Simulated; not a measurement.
The system is Mn2Al2Cu.

```
CELL_PARAMETERS angstrom
-1.36859 1.36859 8.51894
1.36859 -1.36859 8.51894
1.36859 1.36859 -8.51894
ATOMIC_POSITIONS crystal
Cu 0.99079 0.99079 0.00000
Mn 0.38791 0.38791 0.00000
Mn 0.81335 0.81335 0.00000
Al 0.21755 0.21755 0.00000
Al 0.59040 0.59040 0.00000
```

The cell comes from a database or a generator and needn't be the stable form of this composition.

Base run:

* Program: an electronic-structure code
* Functional: PBEsol
* Potentials or basis: built-in PAW
* Cutoff: 420 eV (not typed: the program's choice for these potentials)
* k mesh: 11 × 11 × 11
* Occupations: fermi-dirac, width 0.05 eV
* Spin: collinear spin, ferromagnetic start
* Starting moments: [0.9, 6.0, 6.0, 0.0, 0.0] μB
* Fixed moment: 12.9 μB

Its results: pressure 54.8 GPa; site moments Cu +0.82; Mn +4.02, +3.91; Al +0.51, +0.59 μB; largest force 6.470 eV/Å.

The run is repeated on the same cell with these changes: fixed moment from 12.9 μB to 4.3 μB; moments at the start from [0.9, 6.0, 6.0, 0.0, 0.0] to [0.3, 2.0, 2.0, 0.0, 0.0]. What comes out?

Pressure 5.3 GPa; site moments Cu +0.14; Mn +2.45, +1.06; Al +0.04, +0.09 μB; largest force 1.171 eV/Å.

Caveats: the total moment is fixed, so each spin has its own Fermi level; the PAW data sets come from PBE, with cores solved anew for the run's functional, which leaves a small shift of forces and pressure; forces of over 1 eV/Å show positions far from the minimum, so gaps and moduli don't describe the material at rest; the thresholds are loose for stress; the pressure on the cell as given is tens of GPa (some runs).

Of two timed runs behind this (PBEsol single point; inputs of 5 atoms), the shorter took 73 s of wall time and the longer 75 s, on 2 threads of Arm Neoverse V2. Launch command: `dft run input.yaml --threads 2 --pin off --max-ram 5632MiB --backend cpu --events-out ev --progress --plain --runs-dir out`. The hosts were shared, so the times are rough. The program was a development build.
